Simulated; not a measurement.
# GaMe2F (C2H6FGa): single points with varied inputs

How do the results and run time of GaMe2F (C2H6FGa) respond when the settings are drawn wide?

The runs use an electronic-structure code, Gaussian basis; the settings change from run to run.

## Step 1: The relaxed structure

The geometry comes from an earlier relaxation with B3LYP-D4/def2-SVP; it is a stationary point, not always the lowest conformer.

10 atoms, charge 0, spin multiplicity 1.

Atoms are counted from 1 here; the program's logs count them from 0.

Bond lengths: Ga1–C2 1.968 Å, Ga1–C6 1.968 Å, Ga1–F10 1.777 Å, C2–H3 1.102 Å, C2–H4 1.102 Å, C2–H5 1.100 Å, C6–H7 1.102 Å, C6–H8 1.102 Å, C6–H9 1.100 Å. Angles: C2–Ga1–C6 133.6°, C2–Ga1–F10 113.2°, C6–Ga1–F10 113.2°, Ga1–C2–H3 110.2°, Ga1–C2–H4 111.1°, Ga1–C2–H5 110.0°, H3–C2–H4 107.6°, H3–C2–H5 108.8°, H4–C2–H5 109.2°, Ga1–C6–H7 110.1°, Ga1–C6–H8 111.2°, Ga1–C6–H9 110.0°, H7–C6–H8 107.6°, H7–C6–H9 108.7°, H8–C6–H9 109.2°.

Geometry (Å):

```xyz
10
C2H6FGa
Ga   -0.2716   -0.4604   -0.0027
C     1.6800   -0.7124   -0.0007
H     2.1098   -0.3508    0.9477
H     2.1533   -0.1450   -0.8178
H     1.9218   -1.7790   -0.1145
C    -1.4359    1.1259    0.0047
H    -1.3446    1.6672   -0.9513
H    -1.1541    1.8229    0.8098
H    -2.4842    0.8225    0.1390
F    -1.1746   -1.9910   -0.0143
```

## Step 2: HF/STO-3G

This run has charge -1, multiplicity 2.

File in.yaml:

```yaml
crystal:
  periodic: [false, false, false]
  atoms:
    - {symbol: Ga, position_ang: [-0.271553, -0.460380, -0.002741]}
    - {symbol: C, position_ang: [1.680036, -0.712428, -0.000699]}
    - {symbol: H, position_ang: [2.109845, -0.350808, 0.947741]}
    - {symbol: H, position_ang: [2.153266, -0.145000, -0.817816]}
    - {symbol: H, position_ang: [1.921775, -1.778976, -0.114530]}
    - {symbol: C, position_ang: [-1.435917, 1.125943, 0.004728]}
    - {symbol: H, position_ang: [-1.344584, 1.667248, -0.951254]}
    - {symbol: H, position_ang: [-1.154081, 1.822911, 0.809814]}
    - {symbol: H, position_ang: [-2.484198, 0.822546, 0.139020]}
    - {symbol: F, position_ang: [-1.174591, -1.991046, -0.014271]}
basis:
  gaussian: {orbitals: STO-3G}
total_charge: -1
magnetization: {spin_polarized: true, initial_magnetization: 1}
hamiltonian: {xc: {name: HF}}
scf: {omitted_lower_state_checks: [starts]}
```

Launch:

```sh
$ dft run in.yaml --threads 4 --pin off --events-out ev --progress --plain --max-ram 3916MiB
```

The log of the run:

```text
Functional definition: HF
  name "HF"
  cite "Fock, Z. Phys. 61, 126 (1930) doi:10.1007/BF01340294"
  parent pbe
  exchange = exact_x
  correlation = 0
these checks for a lower state are left out or cut short: starts
478 factors; integrals over basis functions are off by at most 1.1e-4 eV
mean field evaluation 1: about -56517.2234 eV, gradient 1.3e1 eV
mean field evaluation 2: about -56517.3570 eV, gradient 1.3e1 eV
mean field evaluation 4: about -56519.5611 eV, gradient 1.6e0 eV
mean field evaluation 8: about -56519.6334 eV, gradient 7.4e-1 eV
mean field evaluation 16: about -56520.2152 eV, gradient 1.7e-5 eV
mean field -56520.21522411 eV, -2077.0795987083 hartree, gradient 3.4e-5 eV, S^2 1.459837; 0 other end points of the search recorded, 0 dependent functions left out
reference -56520.21522411 eV, -2077.0795987083 hartree; 30, 29 occupied and 9, 10 virtual orbitals, 478 factors
Total energy: -56520.21522411 eV, -2077.0795987083 hartree
Checks for a lower state left out: starts
```

Run time: 0.3 s. Hardware: 4 threads of Arm Neoverse V1, shared host.

⟨S²⟩ 1.460. The spin excess of 0.71 shows a contaminated determinant.

## Step 3: r2SCANh/6-31G

Options: coordinates scaled by 1.25, D3(BJ) dispersion, relativity set to scalar.

File in.yaml:

```yaml
crystal:
  periodic: [false, false, false]
  atoms:
    - {symbol: Ga, position_ang: [-0.339441, -0.575475, -0.003426]}
    - {symbol: C, position_ang: [2.100045, -0.890535, -0.000874]}
    - {symbol: H, position_ang: [2.637307, -0.438510, 1.184676]}
    - {symbol: H, position_ang: [2.691583, -0.181251, -1.022270]}
    - {symbol: H, position_ang: [2.402219, -2.223720, -0.143162]}
    - {symbol: C, position_ang: [-1.794896, 1.407429, 0.005910]}
    - {symbol: H, position_ang: [-1.680730, 2.084060, -1.189068]}
    - {symbol: H, position_ang: [-1.442601, 2.278638, 1.012267]}
    - {symbol: H, position_ang: [-3.105247, 1.028182, 0.173775]}
    - {symbol: F, position_ang: [-1.468239, -2.488807, -0.017839]}
basis:
  gaussian: {orbitals: 6-31G}
hamiltonian: {xc: {name: r2SCANh}, dispersion: d3bj, pseudopotentials: {relativity: scalar}}
scf: {omitted_lower_state_checks: [starts]}
```

Launched as before.

The log of the run:

```text
Warning: the engine holds no damping parameters fitted to this dispersion correction and functional, so the run takes those fitted to r2scanh beside the three-body term, which d3bj leaves out (hamiltonian.dispersion, under Limitations)
Functional definition: r2SCANh
  name "r2SCANh"
  cite "Bursch, Neugebauer, Ehlert & Grimme, J. Chem. Phys. 156, 134105 (2022) doi:10.1063/5.0086040"
  cite "Furness, Kaplan, Ning, Perdew & Sun, J. Phys. Chem. Lett. 11, 8208 (2020) doi:10.1021/acs.jpclett.0c02405"
  cite "Furness, Kaplan, Ning, Perdew & Sun, J. Phys. Chem. Lett. 11, 9248 (2020) doi:10.1021/acs.jpclett.0c03077"
  parent r2scan
  parameter a = 0.1
  parameter k0 = 0.174
  parameter k1 = 0.065
  parameter a1 = 4.9479
  exchange = (1 - a)*r2scan_x(k0 = k0, k1 = k1, a1 = a1) + a*exact_x
  correlation = r2scan_c
these checks for a lower state are left out or cut short: starts
780 factors; integrals over basis functions are off by at most 4.4e-4 eV
mean field evaluation 1: about -57657.0366 eV, gradient 5.4e1 eV
mean field evaluation 2: about -57552.3729 eV, gradient 2.1e2 eV
mean field evaluation 4: about -57663.1114 eV, gradient 1.5e1 eV
mean field evaluation 8: about -57663.6181 eV, gradient 1.3e0 eV
mean field evaluation 16: about -57663.6210 eV, gradient 9.4e-6 eV
mean field -57663.62103368 eV, -2119.0989871817 hartree, gradient 1.8e-5 eV, S^2 0.000000; 0 other end points of the search recorded, 0 dependent functions left out
reference -57663.62104866 eV, -2119.0989877320 hartree; 29, 29 occupied and 39, 39 virtual orbitals, 780 factors
Total energy: -57663.67095599 eV, -2119.1008217925 hartree
Relativity: scalar
Checks for a lower state left out: starts
```

It took 1.7 s on 4 threads of Arm Neoverse V1, shared host.

## Step 4: CAM-B3LYP/def2-TZVP

This run has unrestricted orbitals, D3(BJ) dispersion.

File in.yaml:

```yaml
crystal:
  periodic: [false, false, false]
  atoms:
    - {symbol: Ga, position_ang: [-0.271553, -0.460380, -0.002741]}
    - {symbol: C, position_ang: [1.680036, -0.712428, -0.000699]}
    - {symbol: H, position_ang: [2.109845, -0.350808, 0.947741]}
    - {symbol: H, position_ang: [2.153266, -0.145000, -0.817816]}
    - {symbol: H, position_ang: [1.921775, -1.778976, -0.114530]}
    - {symbol: C, position_ang: [-1.435917, 1.125943, 0.004728]}
    - {symbol: H, position_ang: [-1.344584, 1.667248, -0.951254]}
    - {symbol: H, position_ang: [-1.154081, 1.822911, 0.809814]}
    - {symbol: H, position_ang: [-2.484198, 0.822546, 0.139020]}
    - {symbol: F, position_ang: [-1.174591, -1.991046, -0.014271]}
basis:
  gaussian: {orbitals: def2-TZVP}
magnetization: {spin_polarized: true, initial_magnetization: 0}
hamiltonian: {xc: {name: CAM-B3LYP}, dispersion: d3bj}
scf: {omitted_lower_state_checks: [starts]}
output: {forces: true}
```

Same command.

The log of the run:

```text
Functional definition: CAM-B3LYP
  name "CAM-B3LYP"
  cite "Yanai, Tew & Handy, Chem. Phys. Lett. 393, 51 (2004) doi:10.1016/j.cplett.2004.06.011"
  cite "Iikura, Tsuneda, Yanai & Hirao, J. Chem. Phys. 115, 3540 (2001) doi:10.1063/1.1383587"
  cite "Becke, Phys. Rev. A 38, 3098 (1988) doi:10.1103/PhysRevA.38.3098"
  cite "Lee, Yang & Parr, Phys. Rev. B 37, 785 (1988) doi:10.1103/PhysRevB.37.785"
  cite "Vosko, Wilk & Nusair, Can. J. Phys. 58, 1200 (1980) doi:10.1139/p80-159"
  parameter alpha = 0.19
  parameter beta = 0.46
  parameter omega = 0.33/bohr
  parameter ac = 0.81
  # Exact exchange under (alpha + beta erf(omega r))/r, Becke's under what is left of 1/r.
  exchange = (1 - alpha - beta)*b88_x + beta*b88_x_sr(omega) + alpha*exact_x + beta*exact_x_lr(omega)
  correlation = (1 - ac)*vwn5_c + ac*lyp_c
these checks for a lower state are left out or cut short: starts
1183 factors; their error is unknown
318 factors; integrals over basis functions are off by at most 1.4e-5 eV
mean field evaluation 1: about -57262.2709 eV, gradient 5.1e1 eV
mean field evaluation 2: about -57260.4358 eV, gradient 6.0e1 eV
mean field evaluation 4: about -57271.7010 eV, gradient 1.4e0 eV
mean field evaluation 8: about -57271.8434 eV, gradient 3.0e-2 eV
mean field -57271.84340213 eV, -2104.7014247787 hartree, gradient 1.9e-5 eV, S^2 0.000000; 0 other end points of the search recorded, 0 dependent functions left out
the calculation of the forces begins
reference -57271.84353282 eV, -2104.7014295814 hartree; 29, 29 occupied and 148, 148 virtual orbitals, 1183 factors
Total energy: -57271.96452447 eV, -2104.7058759424 hartree
Atom 0 at    -0.271553    -0.460380    -0.002741 Å, force     0.055189     0.092502     0.004345 eV/Å
Atom 1 at     1.680036    -0.712428    -0.000699 Å, force     0.110707    -0.039989     0.007637 eV/Å
Atom 2 at     2.109845    -0.350808     0.947741 Å, force    -0.142394    -0.125433    -0.331779 eV/Å
Atom 3 at     2.153266    -0.145000    -0.817816 Å, force    -0.165726    -0.196029     0.286742 eV/Å
Atom 4 at     1.921775    -1.778976    -0.114530 Å, force    -0.071814     0.380455     0.039868 eV/Å
Atom 5 at    -1.435917     1.125943     0.004728 Å, force    -0.089646     0.077019    -0.012475 eV/Å
Atom 6 at    -1.344584     1.667248    -0.951254 Å, force    -0.036088    -0.180550     0.334621 eV/Å
Atom 7 at    -1.154081     1.822911     0.809814 Å, force    -0.095015    -0.244460    -0.282277 eV/Å
Atom 8 at    -2.484198     0.822546     0.139020 Å, force     0.367130     0.120797    -0.046828 eV/Å
Atom 9 at    -1.174591    -1.991046    -0.014271 Å, force     0.067657     0.115689     0.000146 eV/Å
Dipole moment:     0.299433     0.507788     0.003280 e Å
Checks for a lower state left out: starts
```

It took 4.7 s on 4 threads of Arm Neoverse V1, shared host; peak memory 0.63 GiB.

Largest force 0.389 eV/Å, dipole 2.83 D, ⟨S²⟩ 0.000.

## Step 5: PBE0/def2-SVPD

Set apart from the defaults: atoms shaken by 0.15 Å.

File in.yaml:

```yaml
crystal:
  periodic: [false, false, false]
  atoms:
    - {symbol: Ga, position_ang: [-0.554628, -0.384913, -0.152123]}
    - {symbol: C, position_ang: [1.532609, -0.643457, -0.046875]}
    - {symbol: H, position_ang: [2.272763, -0.541512, 1.049712]}
    - {symbol: H, position_ang: [2.022415, -0.132208, -0.867415]}
    - {symbol: H, position_ang: [2.047906, -2.020405, -0.093867]}
    - {symbol: C, position_ang: [-1.501173, 1.220813, 0.248670]}
    - {symbol: H, position_ang: [-1.316874, 1.692784, -0.878627]}
    - {symbol: H, position_ang: [-1.052045, 1.559390, 0.598430]}
    - {symbol: H, position_ang: [-2.380383, 1.224135, 0.095485]}
    - {symbol: F, position_ang: [-1.036098, -1.941455, -0.161847]}
basis:
  gaussian: {orbitals: def2-SVPD}
hamiltonian: {xc: {name: PBE0}}
```

Launched as before.

The log of the run:

```text
Functional definition: PBE0
  name "PBE0"
  cite "Adamo & Barone, J. Chem. Phys. 110, 6158 (1999) doi:10.1063/1.478522"
  cite "Perdew, Burke & Ernzerhof, Phys. Rev. Lett. 77, 3865 (1996) doi:10.1103/PhysRevLett.77.3865"
  parent pbe
  parameter a = 0.25
  parameter kappa = 0.804
  parameter beta = 0.06672455060314922
  exchange = (1 - a)*pbe_x(kappa = kappa, mu = beta*pi^2/3) + a*exact_x
  correlation = pbe_c(beta = beta)
1357 factors; their error is unknown
mean field evaluation 1: about -57218.7614 eV, gradient 8.0e1 eV
mean field evaluation 2: about -57208.6782 eV, gradient 1.0e2 eV
mean field evaluation 4: about -57232.7250 eV, gradient 6.4e0 eV
mean field evaluation 8: about -57232.8046 eV, gradient 1.1e-1 eV
mean field evaluation 16: about -57233.0126 eV, gradient 3.9e-5 eV
mean field -57233.01264479 eV, -2103.2744207665 hartree, gradient 3.9e-5 eV, S^2 0.000000; 0 other end points of the search recorded, 0 dependent functions left out
reference -57233.01268678 eV, -2103.2744223099 hartree; 29, 29 occupied and 120, 120 virtual orbitals, 1357 factors
Total energy: -57233.01268678 eV, -2103.2744223099 hartree
```

Run time: 1.8 s. Hardware: 4 threads of Arm Neoverse V1, shared host.

## Step 6: All runs side by side

```
              level  charge  multiplicity  geometry  functions  energy (eV)   time
          HF/STO-3G      -1             2   relaxed         39   -56520.215  0.3 s
      r2SCANh/6-31G       0             1    scaled         68   -57663.671  1.7 s
CAM-B3LYP/def2-TZVP       0             1   relaxed        177   -57271.965  4.7 s
     PBE0/def2-SVPD       0             1    shaken        149   -57233.013  1.8 s
```

## Step 7: Results

| quantity | value |
| --- | --- |
| runs | 4 |
| quickest | HF/STO-3G, 0.3 s |
| slowest | CAM-B3LYP/def2-TZVP, 4.7 s |

In words: The runs differ in state or geometry as well as level, so their energies can't be set against each other. Run time spans a factor of 16, from HF/STO-3G to CAM-B3LYP/def2-TZVP. The jobs differ in tasks and options as well as level. At the B3LYP-D4/def2-SVP geometry and in the same state, the sound runs without point charges leave forces up to 0.39 eV/Å (CAM-B3LYP/def2-TZVP).
